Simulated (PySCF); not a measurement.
# GaF: changing the method, part 2 of 2

PySCF 2.14.0; each run moves one setting of the base script, with the edits that it forces. The steps go on from the part before.

### 6 Revpbe (RKS)

Run 4 changes functional: none (Hartree–Fock) → revpbe; SCF type: RHF → RKS.

input.py

```python
from pyscf import gto, dft

mol = gto.M(
    atom='Ga 0 0 0; F 0 0 2.093',
    basis='crenbl',
    ecp={'Ga': 'crenbl', 'F': 'crenbl'},
    charge=0,
    spin=0,
    symmetry=True,
    verbose=4,
)
mf = dft.RKS(mol, xc='revpbe')
mf.kernel()
mf.mulliken_pop()
mf.dip_moment()
print('orbital energies (hartree):', mf.mo_energy[..., max(0, mol.nelec[1]-3):mol.nelec[0]+3].round(4))
```

Command:

```
$ OMP_NUM_THREADS=1 python input.py
```

Standard output:

```text
PySCF version 2.14.0

[INPUT] verbose = 4
[INPUT] num. atoms = 2
[INPUT] num. electrons = 20
[INPUT] charge = 0
[INPUT] spin (= nelec alpha-beta = 2S) = 0
[INPUT] symmetry True subgroup None
[INPUT] Mole.unit = angstrom
[INPUT] Symbol           X                Y                Z      unit          X                Y                Z       unit  Magmom
[INPUT]  1 Ga     0.000000000000   0.000000000000   0.000000000000 AA    0.000000000000   0.000000000000   0.000000000000 Bohr   0.0
[INPUT]  2 F      0.000000000000   0.000000000000   2.093000000000 AA    0.000000000000   0.000000000000   3.955196778715 Bohr   0.0

nuclear repulsion = 23.0077048226087
point group symmetry = Coov
symmetry origin: [0.         0.         0.88991928]
symmetry axis x: [1. 0. 0.]
symmetry axis y: [0. 1. 0.]
symmetry axis z: [0. 0. 1.]
num. orbitals of irrep A1 = 18
num. orbitals of irrep E1x = 11
num. orbitals of irrep E1y = 11
num. orbitals of irrep E2x = 4
num. orbitals of irrep E2y = 4
number of shells = 18
number of NR pGTOs = 48
number of NR cGTOs = 48
basis = crenbl
ecp = {'Ga': 'crenbl', 'F': 'crenbl'}

******** <class 'pyscf.dft.rks_symm.SymAdaptedRKS'> ********
method = SymAdaptedRKS
initial guess = minao
damping factor = 0
level_shift factor = 0
DIIS = <class 'pyscf.scf.diis.CDIIS'>
diis_start_cycle = 1
diis_space = 8
diis_damp = 0
SCF conv_tol = 1e-09
SCF conv_tol_grad = None
SCF max_cycles = 50
direct_scf = True
direct_scf_tol = 1e-13
XC library pyscf.dft.libxc version 7.0.0
    S. Lehtola, C. Steigemann, M. J.T. Oliveira, and M. A.L. Marques.,  SoftwareX 7, 1–5 (2018)
XC functionals = revpbe
    Y. Zhang and W. Yang.,  Phys. Rev. Lett. 80, 890 (1998)
    J. P. Perdew, K. Burke, and M. Ernzerhof.,  Phys. Rev. Lett. 77, 3865 (1996)
    J. P. Perdew, K. Burke, and M. Ernzerhof.,  Phys. Rev. Lett. 78, 1396 (1997)
radial grids:
    Treutler-Ahlrichs [JCP 102, 346 (1995); DOI:10.1063/1.469408] (M4) radial grids

becke partition: Becke, JCP 88, 2547 (1988); DOI:10.1063/1.454033
pruning grids: <function nwchem_prune>
grids dens level: 3
symmetrized grids: True
atomic radii adjust function: <function treutler_atomic_radii_adjust>
small_rho_cutoff = 0
Freeze 0 electrons in irreps []
    20 free electrons in irreps A1 E1x E1y E2x E2y
Set gradient conv threshold to 3.16228e-05
Initial guess from minao.
tot grids = 35168
init E= -96.4087193696751
HOMO (A1) = -0.322429277333417  LUMO (E1y) = -0.106888094290253  gap/eV = 5.86517
cycle= 1 E= -104.266250450389  delta_E= -7.86  |g|= 1.07  |ddm|= 1.45
HOMO (A1) = -0.0610706475803258  LUMO (A1) = 0.0842898000619446  gap/eV = 3.95546
cycle= 2 E= -95.4955784418628  delta_E= 8.77  |g|= 3.99  |ddm|= 3.28
HOMO (A1) = -0.246033531972225  LUMO (E1y) = -0.0567267443997416  gap/eV = 5.15130
cycle= 3 E= -104.360552424035  delta_E= -8.86  |g|= 0.67  |ddm|= 3.27
HOMO (A1) = -0.247697485378708  LUMO (E1y) = -0.0745643147346575  gap/eV = 4.71119
cycle= 4 E= -104.450537019149  delta_E= -0.09  |g|= 0.205  |ddm|= 0.463
HOMO (A1) = -0.23596426127891  LUMO (E1y) = -0.0817090325314037  gap/eV = 4.19750
cycle= 5 E= -104.455131412054  delta_E= -0.00459  |g|= 0.0424  |ddm|= 0.158
HOMO (A1) = -0.235235327138936  LUMO (E1y) = -0.0790263617498735  gap/eV = 4.25066
cycle= 6 E= -104.455713876337  delta_E= -0.000582  |g|= 0.0249  |ddm|= 0.0568
HOMO (A1) = -0.23625640782876  LUMO (E1y) = -0.0793787546634578  gap/eV = 4.26886
cycle= 7 E= -104.455772413675  delta_E= -5.85e-05  |g|= 0.0157  |ddm|= 0.0103
HOMO (A1) = -0.237062745235564  LUMO (E1y) = -0.0796309578101482  gap/eV = 4.28394
cycle= 8 E= -104.455810142179  delta_E= -3.77e-05  |g|= 0.0076  |ddm|= 0.00514
HOMO (A1) = -0.237364071818448  LUMO (E1y) = -0.0794546965258417  gap/eV = 4.29693
cycle= 9 E= -104.455822507484  delta_E= -1.24e-05  |g|= 0.000723  |ddm|= 0.00435
HOMO (A1) = -0.237437023370002  LUMO (E1y) = -0.0794767298525882  gap/eV = 4.29832
cycle= 10 E= -104.455822621052  delta_E= -1.14e-07  |g|= 1.94e-05  |ddm|= 0.000529
HOMO (A1) = -0.237436432309559  LUMO (E1y) = -0.0794772252335928  gap/eV = 4.29829
cycle= 11 E= -104.455822621167  delta_E= -1.15e-10  |g|= 1.55e-06  |ddm|= 2.41e-05
HOMO (A1) = -0.237436526346806  LUMO (E1y) = -0.079477251967175  gap/eV = 4.29829
Extra cycle  E= -104.455822621167  delta_E= 1.42e-13  |g|= 1.72e-06  |ddm|= 2.28e-06
converged SCF energy = -104.455822621167
 ** Mulliken pop  **
pop of  0 Ga 4s          -0.21598
pop of  0 Ga 5s           1.19900
pop of  0 Ga 6s           0.98360
pop of  0 Ga 4px         -0.00047
pop of  0 Ga 4py         -0.00047
pop of  0 Ga 4pz         -0.00282
pop of  0 Ga 5px          0.04423
pop of  0 Ga 5py          0.04423
pop of  0 Ga 5pz          0.22916
pop of  0 Ga 6px          0.05992
pop of  0 Ga 6py          0.05992
pop of  0 Ga 6pz          0.04331
pop of  0 Ga 3dxy         0.03634
pop of  0 Ga 3dyz         0.03642
pop of  0 Ga 3dz^2        0.03632
pop of  0 Ga 3dxz         0.03642
pop of  0 Ga 3dx2-y2      0.03634
pop of  0 Ga 4dxy         0.40203
pop of  0 Ga 4dyz         0.40275
pop of  0 Ga 4dz^2        0.40134
pop of  0 Ga 4dxz         0.40275
pop of  0 Ga 4dx2-y2      0.40203
pop of  0 Ga 5dxy         0.95986
pop of  0 Ga 5dyz         0.96123
pop of  0 Ga 5dz^2        0.95919
pop of  0 Ga 5dxz         0.96123
pop of  0 Ga 5dx2-y2      0.95986
pop of  0 Ga 6dxy         0.60177
pop of  0 Ga 6dyz         0.59924
pop of  0 Ga 6dz^2        0.59536
pop of  0 Ga 6dxz         0.59924
pop of  0 Ga 6dx2-y2      0.60177
pop of  1 F 2s           -0.05749
pop of  1 F 3s            0.99180
pop of  1 F 4s            0.46228
pop of  1 F 5s            0.59588
pop of  1 F 2px           0.03614
pop of  1 F 2py           0.03614
pop of  1 F 2pz           0.03366
pop of  1 F 3px           0.37289
pop of  1 F 3py           0.37289
pop of  1 F 3pz           0.34728
pop of  1 F 4px           0.81515
pop of  1 F 4py           0.81515
pop of  1 F 4pz           0.77654
pop of  1 F 5px           0.67249
pop of  1 F 5py           0.67249
pop of  1 F 5pz           0.62157
 ** Mulliken atomic charges  **
charge of    0Ga =      0.56486
charge of    1F =     -0.56486
Dipole moment(X, Y, Z, Debye):  0.00000,  0.00000, -3.88156
orbital energies (hartree): [-0.244  -0.244  -0.2374 -0.0795 -0.0795 -0.0176]
```

It took 1.5 s on 1 thread of Arm Neoverse V1, shared host.

This run: E(SCF) = -104.455823 Eh, 11 cycles, μ = 3.88 D.

### 7 All runs together

The summary covers parts 1 to 2.

| run | E(SCF) (hartree) | from base (eV) | cycles | gap (eV) | SCF dipole (D) | after the SCF |
| --- | --- | --- | --- | --- | --- | --- |
| base | -101.479199 | 0 | 10 | 11.32 | 4.90 | n/a |
| 0.5*hf+0.5*b88,lyp (RKS) | -103.294798 | not comparable | 10 | 7.95 | 4.66 | n/a |
| CISD | -101.479199 | 0.0000 | 10 | 11.32 | 4.90 | CISD correlation -11.401 eV |
| CCSD(T) | -101.479199 | 0.0000 | 10 | 11.32 | 4.90 | CCSD(T) correlation -12.659 eV |
| revpbe (RKS) | -104.455823 | not comparable | 11 | 4.30 | 3.88 | n/a |

Wall time on 1 thread of Arm Neoverse V1, shared host, start-up included: base 0.73 s; 0.5*hf+0.5*b88,lyp (RKS) 1.5 s; CISD 1.7 s; CCSD(T) 3.1 s; revpbe (RKS) 1.5 s.

**Reading.** On the same reference and core, CCSD(T) gains 12.66 eV in 3.1 s; CISD reaches 90 % of that in 1.7 s. Total energies of different functionals can't be compared with each other; differences within one functional can. The dearest run is “CCSD(T)”, at 3.1 s against 0.73 s.
